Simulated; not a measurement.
# Hf2N2O: random displacements

Aim: for Hf2N2O, see what random moves of the atoms cost.

Program: an electronic-structure code. Level of theory: DFT PBEsol, scalar-relativistic, plane waves, PAW. These are calculated values, not measurements.

2 further runs of the same task are left out: 1 that didn't finish, 1 set aside as unsound or not needed. Runs told in other sessions of the task aren't counted.

## 1. Starting point

Symmetry: Cc, No. 9, monoclinic system. The conventional cell has a = 9.314 Å, b = 5.495 Å, c = 5.806 Å, α = 90.00°, β = 123.36°, γ = 90.00°. Hf (site symmetry 1) has 4 N at 2.02 to 2.20 Å and 1 O at 2.15 Å in its first shell of neighbours. Hf (site symmetry 1) is surrounded by 2 O at 2.05 to 2.24 Å and 4 N at 2.08 to 2.34 Å. N (site symmetry 1) has 4 Hf at 2.02 to 2.34 Å in its first shell of neighbours. N (site symmetry 1) is surrounded by 4 Hf at 2.08 to 2.20 Å. O (site symmetry 1) has 3 Hf at 2.05 to 2.24 Å in its first shell of neighbours.

Coordinates:

```
CELL_PARAMETERS angstrom
4.65695 -2.74761 0.00292
4.65695 2.74761 0.00292
-3.19543 0.00000 4.84732
ATOMIC_POSITIONS crystal
Hf 0.67035 0.13432 0.42702
Hf 0.84969 0.37114 0.07080
Hf 0.13432 0.67035 0.92702
Hf 0.37114 0.84969 0.57080
N 0.04058 0.94903 0.73537
N 0.94903 0.04058 0.23537
N 0.54531 0.74574 0.25305
N 0.74574 0.54531 0.75305
O 0.25167 0.44218 0.26375
O 0.44218 0.25167 0.76375
```

It goes back to an entry of the Materials Project, which need not be the stable form.

This cell was relaxed beforehand with the same method: volume 12.41 Å³/atom, gap on the mesh 2.38 eV.

## 2. Zero of energy

The reference gives a free energy of -65044.6927 eV, pressure 0.00 GPa, largest force 0.001 eV/Å and gap on the mesh 2.38 eV. It was computed beforehand with the settings of the runs below.

## 3. Next: random displacements

All atoms are moved at random with no net shift, in some cells together with a random strain.

## 4. At rms move = 0.244 Å

The input, input.yaml:

```yaml
crystal:
  lattice:
    - [4.6569520845, -2.7476093032, 0.0029218873]
    - [4.6569520845, 2.7476093032, 0.0029218873]
    - [-3.1954332875, 0.0, 4.8473191548]
  atoms:
    - { symbol: Hf, position: [0.6957372346, 0.1475520078, 0.4543138404] }
    - { symbol: Hf, position: [0.8410386049, 0.3654151765, 0.1175793909] }
    - { symbol: Hf, position: [0.15751449, 0.673562919, 0.954166321] }
    - { symbol: Hf, position: [0.3373382153, 0.8526643363, 0.5501373114] }
    - { symbol: "N", position: [0.0632777479, 0.9248056474, 0.7113946748] }
    - { symbol: "N", position: [0.9668593285, 0.00560035, 0.2303530725] }
    - { symbol: "N", position: [0.5687340998, 0.7442765542, 0.2705901425] }
    - { symbol: "N", position: [0.6835343749, 0.5883076163, 0.7869351563] }
    - { symbol: O, position: [0.2667884444, 0.4287714437, 0.2061623888] }
    - { symbol: O, position: [0.4191754596, 0.2690419486, 0.7183657015] }
basis:
  ecutwfc: 420
kpoints:
  mp_grid: { grid: [6, 6, 6] }
hamiltonian:
  xc: pbesol
scf:
  occupations: { method: gaussian, width: 0.05 }
output:
  forces: true
  stress: true
  eigenvalues: true
```

Launch:

```bash
> dft run input.yaml --threads 2 --pin off --max-ram 5120MiB --backend cpu --events-out ev --progress --plain --runs-dir out
```

The log of the run, cut to the lines that bear on the results:

```text
Warning: RAYON_NUM_THREADS=2 ignored (pool sized by the plan → 2); use --threads N
[...]
Pseudopotentials: kind: paw
Pseudopotential: Hf, paw, valence charge 26, recommended cutoff 420 eV (normal), Hf.paw
Pseudopotential: N, paw, valence charge 5, recommended cutoff 420 eV (normal), N.paw
Pseudopotential: O, paw, valence charge 6, recommended cutoff 420 eV (normal), O.paw
Functional definition: PBEsol
[...]
Crystal: 10 atoms, lattice volume = 124.099 Å³
Basis set: ecut = 420 eV, 2411 PW (Γ), exchange–correlation on 80×80×80 points (8 copies of the dense FFT grid, shifted against one another)
Bands: 82, of which v1, the nominal top of the filled ones, is band 68 counted from 1 (67 counted from 0)
Symmetry: 1 space group operations
Space group: P1 (ITA 1), of the structure as read, at distance tolerance 5.0e-5 Å
k-points: 112 of 216 (time reversal used)
[...]
SCF iter   1: F=—  HF=-65041.593760 eV  |F-HF|=—  |Δ(HF+E_count)|=         —  Δρ=1.38e-2  dr2=2.16e-1  ethr=1.77e-3  ⟨swp⟩=4.9  Hψ=28502  notcnv=0  defer=292
[...]
SCF iter   9: F=-65041.544909 eV  HF=-65041.544909 eV  |F-HF|=3.81e-9  |Δ(HF+E_count)|=   5.97e-8  Δρ=4.28e-6  dr2=2.12e-8  ethr=7.35e-11  ⟨swp⟩=10.2  Hψ=41627  notcnv=0
[...]
SCF converged after 9 iterations
Free energy (F): -65041.544909 eV
[...]
E sigma→0 (E₀):  -65041.544909 eV
Fermi energy:    17.188912 eV
[...]
--- Forces (eV/Å), atoms counted from 1 ---
  atom   1  Hf    -2.15592497     2.14247871     0.95487309
  atom   2  Hf     4.19288355    -0.15770373    -3.06652217
  atom   3  Hf    -0.49334558    -0.81459369    -3.90983529
  atom   4  Hf     2.93281413    -3.76395762     2.21666964
  atom   5  N     -2.81980222     2.52357404     2.03697077
  atom   6  N      0.24635475     2.72766408     0.94354490
  atom   7  N     -0.20764988     1.09926733    -0.10416456
  atom   8  N      1.14816885    -2.63387722    -0.86460196
[...]
--- Stress (GPa, compression-positive) ---
        3.485906      -4.880008      -5.775501
       -4.880009      11.385839       3.270884
       -5.775501       3.270883       4.969676
  P = ⅓ Tr σ = 6.6138 GPa (66.138 kbar)
--- Band table (eV; the first three rows and the last of 112) ---
[...]
```

It took 29 s on 2 threads of Intel Xeon 6975P-C (Granite Rapids), shared host; peak memory 1 GiB.

## 5. Point rms move = 0.259 Å

The input, input.yaml:

```yaml
crystal:
  lattice:
    - [4.6569520845, -2.7476093032, 0.0029218873]
    - [4.6569520845, 2.7476093032, 0.0029218873]
    - [-3.1954332875, 0.0, 4.8473191548]
  atoms:
    - { symbol: Hf, position: [0.6340647804, 0.1748003223, 0.4615256767] }
    - { symbol: Hf, position: [0.8758819571, 0.3267666, 0.0728336248] }
    - { symbol: Hf, position: [0.1719117514, 0.6784577295, 0.9407946503] }
    - { symbol: Hf, position: [0.3584641652, 0.8901021544, 0.5991336821] }
    - { symbol: "N", position: [-0.0089815104, 0.91232897, 0.7273692021] }
    - { symbol: "N", position: [0.9670344199, 0.0680386104, 0.2438030267] }
    - { symbol: "N", position: [0.5255757738, 0.7525190601, 0.2579798121] }
    - { symbol: "N", position: [0.8061256495, 0.5200882255, 0.744511329] }
    - { symbol: O, position: [0.2050263256, 0.4743787769, 0.2454791771] }
    - { symbol: O, position: [0.4648946874, 0.2025175509, 0.7065678191] }
basis:
  ecutwfc: 420
kpoints:
  mp_grid: { grid: [6, 6, 6] }
hamiltonian:
  xc: pbesol
scf:
  occupations: { method: gaussian, width: 0.05 }
output:
  forces: true
  stress: true
  eigenvalues: true
```

Launch:

```bash
> dft run input.yaml --threads 2 --pin off --max-ram 5120MiB --backend cpu --events-out ev --progress --plain --runs-dir out
```

The log of the run, cut to the lines that bear on the results:

```text
Warning: RAYON_NUM_THREADS=2 ignored (pool sized by the plan → 2); use --threads N
[...]
[... 5 set-up lines as earlier in the session ...]
[...]
Crystal: 10 atoms, lattice volume = 124.099 Å³
Basis set: ecut = 420 eV, 2411 PW (Γ), exchange–correlation on 80×80×80 points (8 copies of the dense FFT grid, shifted against one another)
Bands: 82, of which v1, the nominal top of the filled ones, is band 68 counted from 1 (67 counted from 0)
[... 2 set-up lines as earlier in the session ...]
k-points: 112 of 216 (time reversal used)
[...]
SCF converged after 9 iterations
Free energy (F): -65039.565791 eV
[...]
E sigma→0 (E₀):  -65039.565791 eV
Fermi energy:    17.101026 eV
[...]
--- Forces (eV/Å), atoms counted from 1 ---
  atom   1  Hf     3.07022960    -1.71642515    -3.61425545
  atom   2  Hf     3.06399638     4.43158848    -1.00240189
  atom   3  Hf    -5.68466441    -2.37862353     1.95356842
  atom   4  Hf    -5.52146798    -3.17024422    -3.82616404
  atom   5  N      5.94290072     2.41716211    -2.75929009
  atom   6  N     -4.47076541    -2.01592651     2.67977490
  atom   7  N      1.66368523    -1.91028014     0.85086976
  atom   8  N     -2.16195495     1.99884364    -0.80620606
[...]
--- Stress (GPa, compression-positive) ---
       25.396590      10.834386      -0.231345
       10.834386       8.047547      -8.555617
       -0.231346      -8.555616      12.968296
  P = ⅓ Tr σ = 15.4708 GPa (154.708 kbar)
--- Band table (eV; the first three rows and the last of 112) ---
[...]
```

Run time: 30 s. Hardware: 2 threads of Intel Xeon 6975P-C (Granite Rapids), shared host; peak memory 1 GiB.

## 6. Changing settings: basis.precision f64, chi_scale 0.0, eigensolver.kind davidson, ecutwfc left out

input.yaml, as its differences from that of step 5:

```diff
@@ -17,3 +17,3 @@
 basis:
-  ecutwfc: 420
+  precision: f64
 kpoints:
@@ -24,5 +24,7 @@
   occupations: { method: gaussian, width: 0.05 }
+  initial_density: { chi_scale: 0.0 }
+  eigensolver: { kind: davidson }
 output:
   forces: true
+  eigenvalues: true
   stress: true
-  eigenvalues: true
```

Launch:

```bash
> dft run input.yaml --threads 2 --pin off --max-ram 5120MiB --backend cpu --events-out ev --progress --plain --runs-dir out
```

The log of the run, cut to the lines that bear on the results:

```text
Warning: RAYON_NUM_THREADS=2 ignored (pool sized by the plan → 2); use --threads N
[...]
[... 5 set-up lines as earlier in the session ...]
[...]
Crystal: 10 atoms, lattice volume = 124.099 Å³
Basis set: ecut = 420 eV, 2411 PW (Γ), exchange–correlation on 80×80×80 points (8 copies of the dense FFT grid, shifted against one another)
Bands: 82, of which v1, the nominal top of the filled ones, is band 68 counted from 1 (67 counted from 0)
[... 2 set-up lines as earlier in the session ...]
k-points: 112 of 216 (time reversal used)
[...]
SCF converged after 13 iterations
Free energy (F): -65039.565792 eV
[...]
E sigma→0 (E₀):  -65039.565792 eV
Fermi energy:    17.101055 eV
[...]
--- Forces (eV/Å), atoms counted from 1 ---
  atom   1  Hf     3.07023756    -1.71635680    -3.61433489
  atom   2  Hf     3.06391427     4.43166331    -1.00237694
  atom   3  Hf    -5.68475071    -2.37886625     1.95361513
  atom   4  Hf    -5.52140611    -3.17033024    -3.82613717
  atom   5  N      5.94289305     2.41716923    -2.75931353
  atom   6  N     -4.47078649    -2.01588959     2.67977242
  atom   7  N      1.66373554    -1.91027252     0.85090762
  atom   8  N     -2.16198300     1.99886222    -0.80624705
[...]
--- Stress (GPa, compression-positive) ---
       25.396640      10.834366      -0.231395
       10.834366       8.047551      -8.555753
       -0.231395      -8.555753      12.968251
  P = ⅓ Tr σ = 15.4708 GPa (154.708 kbar)
--- Band table (eV; the first three rows and the last of 112) ---
[...]
```

Wall time 75 s (2 threads of Intel Xeon 6975P-C (Granite Rapids), shared host); peak memory 0.88 GiB.

| run | ending | energy change | pressure (GPa) | gap (eV) | force (eV/Å) | cycles | time |
| --- | --- | --- | --- | --- | --- | --- | --- |
| step 5 | converged | 0 | 15.5 | 1.43 | 7.43 | 9 | 30 s |
| variant | converged | 0.0 meV/atom | 15.5 | 1.43 | 7.43 | 13 | 75 s |

With the changed arithmetic precision, start and solver the energy agrees within 0.5 meV/atom. Cost: 13 SCF cycles against 9, 75 s against 30 s.

## 7. Point rms move = 0.265 Å

The input, input.yaml:

```yaml
crystal:
  lattice:
    - [4.9233450696, -2.7236874369, 0.0833318875]
    - [4.8827946159, 2.654778086, -0.0858921541]
    - [-3.3686090731, -0.1256923005, 4.7275073048]
  atoms:
    - { symbol: Hf, position: [0.6357003651, 0.1643633531, 0.3846527438] }
    - { symbol: Hf, position: [0.8835942707, 0.407423148, 0.0717075274] }
    - { symbol: Hf, position: [0.1679642697, 0.6597076907, 0.9279829539] }
    - { symbol: Hf, position: [0.3674505797, 0.8726351736, 0.6203373959] }
    - { symbol: "N", position: [0.0412931048, 0.8942141895, 0.7123786788] }
    - { symbol: "N", position: [0.9559374834, 0.0238982346, 0.2848184031] }
    - { symbol: "N", position: [0.5837076286, 0.6791315299, 0.2398235515] }
    - { symbol: "N", position: [0.7247611094, 0.5622447473, 0.7594608724] }
    - { symbol: O, position: [0.1982166775, 0.5063272717, 0.2697981327] }
    - { symbol: O, position: [0.441372511, 0.2300526614, 0.7290377404] }
basis:
  ecutwfc: 420
kpoints:
  mp_grid: { grid: [6, 6, 6] }
hamiltonian:
  xc: pbesol
scf:
  occupations: { method: gaussian, width: 0.05 }
output:
  forces: true
  stress: true
  eigenvalues: true
```

Launch:

```bash
> dft run input.yaml --threads 2 --pin off --max-ram 5120MiB --backend cpu --events-out ev --progress --plain --runs-dir out
```

The log of the run, cut to the lines that bear on the results:

```text
Warning: RAYON_NUM_THREADS=2 ignored (pool sized by the plan → 2); use --threads N
[...]
[... 5 set-up lines as earlier in the session ...]
[...]
Crystal: 10 atoms, lattice volume = 124.515 Å³
Basis set: ecut = 420 eV, 2433 PW (Γ), exchange–correlation on 80×80×80 points (8 copies of the dense FFT grid, shifted against one another)
Bands: 82, of which v1, the nominal top of the filled ones, is band 68 counted from 1 (67 counted from 0)
[... 2 set-up lines as earlier in the session ...]
k-points: 112 of 216 (time reversal used)
[...]
SCF converged after 10 iterations
Free energy (F): -65039.573630 eV
[...]
E sigma→0 (E₀):  -65039.573630 eV
Fermi energy:    16.872718 eV
[...]
--- Forces (eV/Å), atoms counted from 1 ---
  atom   1  Hf    -3.92786970     0.81982740     3.08338497
  atom   2  Hf    -5.82227726    -1.67940960    -4.94329726
  atom   3  Hf    -1.24580724     0.11822445     1.82022453
  atom   4  Hf     0.59247966     1.49862484    -2.97893257
  atom   5  N      1.65133058     2.30970487     1.14898801
  atom   6  N      4.60376120    -2.20561809    -2.93172599
  atom   7  N     -1.49370950     5.48134501     2.29349714
  atom   8  N      0.55117415    -2.01186876    -0.55520384
[...]
--- Stress (GPa, compression-positive) ---
       10.826322      -3.935294       0.628693
       -3.935293      20.049497       4.963287
        0.628694       4.963287      11.521437
  P = ⅓ Tr σ = 14.1324 GPa (141.324 kbar)
--- Band table (eV; the first three rows and the last of 112) ---
[...]
```

It took 35 s on 2 threads of Intel Xeon 6975P-C (Granite Rapids), shared host; peak memory 1 GiB.

(Continued in part 2 of 2.)
